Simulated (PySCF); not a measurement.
**UM06-2X/STO-3G run of CaCl (calcium monochloride)**

What is the energy change on altering one bond length of CaCl (calcium monochloride) at UM06-2X/STO-3G? The job is set up through a Python script.

The results are computed with PySCF 2.14.0.

11 further runs of the same task are left out: 11 set aside as unsound or not needed.

### Step 1. Starting point

The species is CaCl (2 atoms), meant as a doublet with charge 0. As SMILES, `[Cl][Ca]`. Geometry: a GFN2-xTB relaxation, a rough one for these elements and not checked as a minimum.

Bond lengths: Cl1–Ca2 2.364 Å.

### Step 2. A single-point energy at UM06-2X/STO-3G

Input file calc.py:

```python
from pyscf import gto, dft

mol = gto.Mole()
mol.atom = '''
Cl     0.000000     0.000000     0.000000
Ca     0.000000     0.000000     4.468031
'''
mol.basis = 'sto-3g'
mol.verbose = 3
mol.unit = 'bohr'
mol.spin = 1
mol.max_memory = 1860
mol.build()

mf = dft.UKS(mol, xc='m06-2x')
mf.conv_tol = 1e-10
mf.grids.level = 5
mf.kernel()
if not mf.converged:
    mf = mf.newton().run(mf.mo_coeff, mf.mo_occ)

energy = mf.e_tot
print('Final energy', energy)
```

The run is started by

```sh
OMP_NUM_THREADS=1 python calc.py
```

Output:

```text
WARN: HOMO -0.150435800153179 >= LUMO -0.150435800153178

converged SCF energy = -1125.99256362034  <S^2> = 0.75050586  2S+1 = 2.0005058
Final energy -1125.9925636203438
```

Wall time 6 s (1 thread of Intel Xeon Platinum 8259CL at 2.50GHz (Skylake/Cascade Lake), shared host); peak memory 0.2 GiB.

### Step 3. The distorted shape at the same level

Input file calc.py:

```python
from pyscf import gto, dft

mol = gto.M(
    atom='Cl 0.000000 0.000000 -0.472920; Ca 0.000000 0.000000 2.364380',
    verbose=4,
    max_memory=1860,
    charge=0,
    basis='sto-3g',
    spin=1,
)

mf = dft.UKS(mol)
mf.xc = 'm06-2x'
mf.conv_tol = 1e-10
mf.grids.level = 5
mf.kernel()
if not mf.converged:
    mf = mf.newton().run(mf.mo_coeff, mf.mo_occ)

energy = mf.e_tot
print('E = %.10f Eh' % energy)
```

The run is started by

```sh
OMP_NUM_THREADS=1 python calc.py
```

Output:

```text
PySCF version 2.14.0

[INPUT] num. atoms = 2
[INPUT] num. electrons = 37
[INPUT] charge = 0
[INPUT] spin (= nelec alpha-beta = 2S) = 1
[INPUT] symmetry False subgroup None
[INPUT] Mole.unit = angstrom
[INPUT] Symbol           X                Y                Z      unit          X                Y                Z       unit  Magmom
[INPUT]  1 Cl     0.000000000000   0.000000000000  -0.472920000000 AA    0.000000000000   0.000000000000  -0.893689278829 Bohr   0.0
[INPUT]  2 Ca     0.000000000000   0.000000000000   2.364380000000 AA    0.000000000000   0.000000000000   4.468030654399 Bohr   0.0

nuclear repulsion = 63.4124878274416
number of shells = 12
number of NR pGTOs = 66
number of NR cGTOs = 22
basis = sto-3g
ecp = {}

******** <class 'pyscf.dft.uks.UKS'> ********
method = UKS
initial guess = minao
damping factor = 0
level_shift factor = 0
DIIS = <class 'pyscf.scf.diis.CDIIS'>
diis_start_cycle = 1
diis_space = 8
diis_damp = 0
SCF conv_tol = 1e-10
SCF conv_tol_grad = None
SCF max_cycles = 50
direct_scf = True
direct_scf_tol = 1e-13
number electrons alpha = 19  beta = 18
XC library pyscf.dft.libxc version 7.0.0
    S. Lehtola, C. Steigemann, M. J.T. Oliveira, and M. A.L. Marques.,  SoftwareX 7, 1–5 (2018)
XC functionals = m06-2x
    Y. Zhao and D. G. Truhlar.,  Theor. Chem. Acc. 120, 215 (2008)
    Y. Zhao and D. G. Truhlar.,  Theor. Chem. Acc. 120, 215 (2008)
radial grids:
    Treutler-Ahlrichs [JCP 102, 346 (1995); DOI:10.1063/1.469408] (M4) radial grids

becke partition: Becke, JCP 88, 2547 (1988); DOI:10.1063/1.454033
pruning grids: <function nwchem_prune>
grids dens level: 5
symmetrized grids: False
atomic radii adjust function: <function treutler_atomic_radii_adjust>
small_rho_cutoff = 0
Set gradient conv threshold to 1e-05
tot grids = 87784
init E= -1125.11993875088
[... the frontier-level lines of each cycle are left out ...]


cycle= 1 E= -1125.93098748755  delta_E= -0.811  |g|= 0.138  |ddm|= 1.39



cycle= 2 E= -1125.57449864014  delta_E= 0.356  |g|= 0.483  |ddm|= 2.11
cycle= 3 E= -1125.98884475543  delta_E= -0.414  |g|= 0.0264  |ddm|= 1.85
cycle= 4 E= -1125.99095456121  delta_E= -0.00211  |g|= 0.0108  |ddm|= 0.159
cycle= 5 E= -1125.99126811717  delta_E= -0.000314  |g|= 0.00174  |ddm|= 0.0628
cycle= 6 E= -1125.99127943997  delta_E= -1.13e-05  |g|= 0.000692  |ddm|= 0.0108
cycle= 7 E= -1125.99128198628  delta_E= -2.55e-06  |g|= 0.000353  |ddm|= 0.00663
cycle= 8 E= -1125.9912823746  delta_E= -3.88e-07  |g|= 4.81e-05  |ddm|= 0.00227
cycle= 9 E= -1125.99128238805  delta_E= -1.35e-08  |g|= 1.04e-05  |ddm|= 0.000532
cycle= 10 E= -1125.99128238841  delta_E= -3.52e-10  |g|= 6.58e-07  |ddm|= 7.8e-05
cycle= 11 E= -1125.99128238841  delta_E= -1.14e-12  |g|= 6.44e-08  |ddm|= 3.76e-06
Extra cycle  E= -1125.99128238841  delta_E= 1.14e-12  |g|= 2.19e-08  |ddm|= 3.7e-07
converged SCF energy = -1125.99128238841  <S^2> = 0.75228762  2S+1 = 2.0022863
E = -1125.9912823884 Eh
```

Run time: 6.3 s. Hardware: 1 thread of Intel Xeon Platinum 8259CL at 2.50GHz (Skylake/Cascade Lake), shared host; peak memory 0.2 GiB.

### Step 4. What came out

At UM06-2X/STO-3G:

```
                                                           quantity           value
                                          first shape: total energy  -1125.99256 Eh
                                         first shape: dipole moment          4.20 D
                    first shape: HOMO energy (highest over α and β)        -4.17 eV
                     first shape: LUMO energy (lowest over α and β)        -1.33 eV
                                                  first shape: ⟨S²⟩           0.751
                                      distorted shape: total energy  -1125.99128 Eh
                                     distorted shape: dipole moment          5.57 D
                distorted shape: HOMO energy (highest over α and β)        -4.52 eV
                 distorted shape: LUMO energy (lowest over α and β)        -1.81 eV
                                              distorted shape: ⟨S²⟩           0.752
energy change with the Cl1–Ca2 bond stretched from 2.364 to 2.837 Å        0.035 eV
```

In words: With the Cl1–Ca2 bond stretched from 2.364 to 2.837 Å the energy rises by 0.03 eV (0.8 kcal/mol). The first shape isn't relaxed at this level, so the change isn't measured from a minimum. The minimal basis adds a large error of its own.
